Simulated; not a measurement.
# Rb2AlAgCl6: normal modes

This session takes Rb2AlAgCl6 and sets out to relax the cell and get the zone-centre phonons.

Program: an electronic-structure code. Level of theory: DFT PBEsol, scalar-relativistic, plane waves, PAW. These are calculated values, not measurements.

## 1. The structure to begin with

It takes space group Fm-3m (No. 225, cubic). The conventional cell has a = 10.237 Å, b = 10.237 Å, c = 10.237 Å, α = 90.00°, β = 90.00°, γ = 90.00°. Rb (site symmetry -43m) is surrounded by 12 Cl at 3.63 Å. Al (site symmetry m-3m) is surrounded by 6 Cl at 2.36 Å. Ag (site symmetry m-3m) is surrounded by 6 Cl at 2.76 Å. Cl (site symmetry 4mm) has 1 Al at 2.36 Å and 1 Ag at 2.76 Å as nearest neighbours.

Structure file:

```
CELL_PARAMETERS angstrom
0.00000 5.11869 5.11869
5.11869 0.00000 5.11869
5.11869 5.11869 0.00000
ATOMIC_POSITIONS crystal
Rb 0.75000 0.75000 0.75000
Rb 0.25000 0.25000 0.25000
Al 0.00000 0.00000 0.00000
Ag 0.50000 0.50000 0.50000
Cl 0.76963 0.23036 0.23036
Cl 0.23036 0.23036 0.76963
Cl 0.23036 0.76963 0.76963
Cl 0.23036 0.76963 0.23036
Cl 0.76963 0.23036 0.76963
Cl 0.76963 0.76963 0.23036
```

The structure comes from the Materials Project (structure only).

## 2. A first look at the start

Contents of input.yaml:

```yaml
crystal:
  lattice:
    - [0.0, 5.118689, 5.118689]
    - [5.118689, 0.0, 5.118689]
    - [5.118689, 5.118689, 0.0]
  atoms:
    - { symbol: Rb, position: [0.75, 0.75, 0.75] }
    - { symbol: Rb, position: [0.25, 0.25, 0.25] }
    - { symbol: Al, position: [0.0, 0.0, 0.0] }
    - { symbol: Ag, position: [0.5, 0.5, 0.5] }
    - { symbol: Cl, position: [0.769635, 0.230365, 0.230365] }
    - { symbol: Cl, position: [0.230365, 0.230365, 0.769635] }
    - { symbol: Cl, position: [0.230365, 0.769635, 0.769635] }
    - { symbol: Cl, position: [0.230365, 0.769635, 0.230365] }
    - { symbol: Cl, position: [0.769635, 0.230365, 0.769635] }
    - { symbol: Cl, position: [0.769635, 0.769635, 0.230365] }
basis:
  ecutwfc: 420
kpoints:
  mp_grid: { grid: [4, 4, 4] }
hamiltonian:
  xc: pbesol
scf:
  occupations: { method: gaussian, width: 0.1 }
output:
  forces: true
  stress: true
  eigenvalues: true
```

Run with:

```sh
$ dft run input.yaml --threads 2 --pin off --max-ram 5120MiB --backend cpu --events-out ev --progress --plain --runs-dir out
```

Standard output, shortened:

```text
Warning: RAYON_NUM_THREADS=2 ignored (pool sized by the plan → 2); use --threads N
[...]
Pseudopotentials: kind: paw
Pseudopotential: Rb, paw, valence charge 9, recommended cutoff 420 eV (normal), Rb.paw
Pseudopotential: Al, paw, valence charge 3, recommended cutoff 420 eV (normal), Al.paw
Pseudopotential: Ag, paw, valence charge 19, recommended cutoff 420 eV (normal), Ag.paw
Pseudopotential: Cl, paw, valence charge 7, recommended cutoff 420 eV (normal), Cl.paw
Functional definition: PBEsol
[...]
Crystal: 10 atoms, lattice volume = 268.229 Å³
Basis set: ecut = 420 eV, 5209 PW (Γ), exchange–correlation on 100×100×100 points (8 copies of the dense FFT grid, shifted against one another)
[...]
E sigma→0 (E₀):  -20860.580127 eV
Fermi energy:    4.056771 eV
[...]
--- Forces (eV/Å), atoms counted from 1 ---
  atom   1  Rb     0.00000000     0.00000000    -0.00000000
  atom   2  Rb    -0.00000000    -0.00000000    -0.00000000
  atom   3  Al    -0.00000000     0.00000000    -0.00000000
  atom   4  Ag     0.00000000    -0.00000000     0.00000000
  atom   5  Cl     0.04660714    -0.00000000     0.00000000
  atom   6  Cl     0.00000000     0.00000000     0.04660714
  atom   7  Cl    -0.04660714     0.00000000     0.00000000
  atom   8  Cl     0.00000000     0.04660714     0.00000000
[...]
--- Stress (GPa, compression-positive) ---
       -1.969361      -0.000000      -0.000000
        0.000000      -1.969361       0.000000
        0.000000       0.000000      -1.969361
  P = ⅓ Tr σ = -1.9694 GPa (-19.694 kbar)
--- Band table (eV; the first three rows and the last of 8) ---
[...]
```

It took 4.4 s on 2 threads of Intel Xeon Platinum 8488C (Sapphire Rapids), shared host; peak memory 0.6 GiB.

The probe gives pressure -2.0 GPa, largest force 0.05 eV/Å, gap on this mesh 2.09 eV. The gap decides the next run's mesh: 6×6×6 points and a smearing of 0.02 eV.

(Part 1 of 3 ends here.)
